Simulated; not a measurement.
Molecular dynamics of KYNb6Cl18

The input (input.yaml):

```yaml
accuracy: low
crystal:
  lattice:
    - [4.807698, 2.775726, 8.781124]
    - [-4.807698, 2.775726, 8.781124]
    - [0.0, -5.551452, 8.781124]
  atoms:
    - { symbol: K, position: [0.24929408, 0.19370817, 0.22210863] }
    - { symbol: "Y", position: [0.48278411, 0.51523777, 0.49834375] }
    - { symbol: Nb, position: [0.16540203, 0.88984545, 0.80483694] }
    - { symbol: Nb, position: [0.81479325, 0.14196149, 0.90509789] }
    - { symbol: Nb, position: [0.89777778, 0.78808897, 0.17152174] }
    - { symbol: Nb, position: [0.83168866, 0.09086241, 0.20078644] }
    - { symbol: Nb, position: [0.19869348, 0.85552392, 0.10398627] }
    - { symbol: Nb, position: [0.08363611, 0.19893021, 0.85320343] }
    - { symbol: Cl, position: [0.42978912, 0.71940757, 0.86727664] }
    - { symbol: Cl, position: [0.89860629, 0.38930807, 0.68450281] }
    - { symbol: Cl, position: [0.7027381, 0.87100504, 0.39995321] }
    - { symbol: Cl, position: [0.58573183, 0.28071228, 0.11592352] }
    - { symbol: Cl, position: [0.13797828, 0.57671361, 0.27935287] }
    - { symbol: Cl, position: [0.27099022, 0.11593023, 0.59149219] }
    - { symbol: Cl, position: [0.34895509, 0.83097466, 0.51685269] }
    - { symbol: Cl, position: [0.51600842, 0.39054326, 0.78227116] }
    - { symbol: Cl, position: [0.82976179, 0.50328084, 0.33695037] }
    - { symbol: Cl, position: [0.62856549, 0.23545392, 0.4393603] }
    - { symbol: Cl, position: [0.44376732, 0.72129775, 0.20128431] }
    - { symbol: Cl, position: [0.20092351, 0.48810726, 0.67082364] }
    - { symbol: Cl, position: [0.96309963, 0.06464285, 0.65451364] }
    - { symbol: Cl, position: [0.67890161, 0.93816561, 0.0525605] }
    - { symbol: Cl, position: [0.08688767, 0.65019967, 0.9577594] }
    - { symbol: Cl, position: [0.046122, 0.90788629, 0.3650981] }
    - { symbol: Cl, position: [0.33696773, 0.06078114, 0.91431566] }
    - { symbol: Cl, position: [0.9254985, 0.33697908, 0.06762935] }
basis:
  ecutwfc: 420.0
kpoints:
  mp_grid: { grid: [1, 1, 1] }
hamiltonian:
  xc: pbe
scf:
  occupations: { method: fermi_dirac, width: 0.05 }
  lower_state_search: "off"
md:
  timestep: 2
  n_steps: 400
  ensemble: nve
  temperature: 910.0
  initial_velocities: maxwell_boltzmann
  seed: 328608
```

Command:

```bash
$ dft run input.yaml --threads 2 --pin off --max-ram 5120MiB --backend cpu --events-out ev --progress --plain --runs-dir out
```

It goes on from the last frame of an earlier run, with new velocities.

Output, in part (step lines):

```
md step     0: t =     0.00 fs  T =   910.0 K  F+E_penalty+E_count = -52168.31545423 eV  E_kin = 2.940665 eV  conserved = -52165.37478925 eV  (16 SCF iters)
md step     1: t =     2.00 fs  T =   906.6 K  F+E_penalty+E_count = -52168.30446481 eV  E_kin = 2.929680 eV  conserved = -52165.37478439 eV  (11 SCF iters)
md step     2: t =     4.00 fs  T =   900.7 K  F+E_penalty+E_count = -52168.28550855 eV  E_kin = 2.910752 eV  conserved = -52165.37475662 eV  (11 SCF iters)
md step     3: t =     6.00 fs  T =   892.7 K  F+E_penalty+E_count = -52168.25930042 eV  E_kin = 2.884602 eV  conserved = -52165.37469829 eV  (11 SCF iters)
md step     4: t =     8.00 fs  T =   882.7 K  F+E_penalty+E_count = -52168.22705467 eV  E_kin = 2.852453 eV  conserved = -52165.37460126 eV  (11 SCF iters)
md step     5: t =    10.00 fs  T =   871.5 K  F+E_penalty+E_count = -52168.19059499 eV  E_kin = 2.816134 eV  conserved = -52165.37446134 eV  (6 SCF iters)
md step     6: t =    12.00 fs  T =   859.7 K  F+E_penalty+E_count = -52168.15241033 eV  E_kin = 2.778130 eV  conserved = -52165.37427992 eV  (5 SCF iters)
md step     7: t =    14.00 fs  T =   848.4 K  F+E_penalty+E_count = -52168.11560597 eV  E_kin = 2.741539 eV  conserved = -52165.37406737 eV  (5 SCF iters)
[... lines left out ...]
md step   400: t =   800.00 fs  T =   602.2 K  F+E_penalty+E_count = -52167.31911205 eV  E_kin = 1.945879 eV  conserved = -52165.37323285 eV  (11 SCF iters)
```

The steps, from the saved trajectory:

```
time (fs)  T (K)  potential energy less start (eV)  conserved less start (meV/atom)
        0    910                             0.000                             0.00
       26    844                             0.214                             0.05
       52    949                            -0.128                            -0.02
       78    732                             0.578                             0.04
      104    886                             0.078                            -0.01
      130    767                             0.463                             0.02
      156    719                             0.617                             0.00
      182    813                             0.313                             0.01
      208    754                             0.504                             0.05
      234    956                            -0.151                            -0.05
      260    646                             0.855                             0.08
      286    900                             0.033                            -0.03
      312    645                             0.859                             0.06
      338    887                             0.076                            -0.01
      364    845                             0.210                             0.02
      390    797                             0.364                             0.01
      416    798                             0.362                             0.03
      442    777                             0.431                             0.04
      468    889                             0.069                             0.00
      494    833                             0.249                             0.02
      520    713                             0.639                             0.05
      546    817                             0.300                             0.01
      572    814                             0.313                             0.03
      598    868                             0.136                             0.01
      624    869                             0.134                             0.01
      650    771                             0.451                             0.02
      676    756                             0.497                             0.01
      702    766                             0.468                             0.05
      728    886                             0.079                            -0.01
      754    715                             0.632                             0.04
      780    715                             0.631                            -0.01
```

All steps were run. The conserved energy stayed within 0.084 meV per atom of its start (net change 0.06 meV per atom), so the integration is sound. A run of 0.8 ps of so small a system gives no equilibrium averages. Limits of this set-up: coarse k mesh, low accuracy level.

Mean squared displacements from the first frame to the last, about the centre of mass: K 0.71 Å², Y 0.03 Å², Nb 0.04 Å², Cl 0.24 Å².

Last frame:

```xyz
26
Lattice="4.8077 2.7757 8.7811 -4.8077 2.7757 8.7811 0.0000 -5.5515 8.7811" Properties=species:S:1:pos:R:3
K 0.439 -0.773 6.144
Y -0.233 -0.137 13.132
Nb -3.590 -1.422 16.303
Nb 3.305 -2.372 16.311
Nb 0.547 3.842 16.352
Nb 3.640 1.690 10.059
Nb -3.344 2.315 10.017
Nb -0.469 -3.899 9.899
Cl -1.596 -1.832 17.525
Cl 2.281 -0.376 17.298
Cl -0.742 2.447 17.738
Cl 1.534 1.768 8.644
Cl -2.364 0.360 8.953
Cl 1.089 -2.404 9.000
Cl -2.102 0.233 14.884
Cl 1.398 -1.802 14.492
Cl 1.182 1.784 14.662
Cl 1.728 0.925 11.680
Cl -1.525 1.643 11.666
Cl -1.135 -1.932 11.402
Cl 4.339 -0.886 14.515
Cl -1.274 4.004 14.674
Cl -2.519 -3.168 14.764
Cl -4.628 0.894 11.748
Cl 1.228 -4.264 11.642
Cl 2.977 3.400 11.738
```

Time of the run: 17 min on 2 threads of Intel(R) Xeon(R) Platinum 8488C (Sapphire Rapids), with other jobs on the host, peak memory 0.9 GiB.
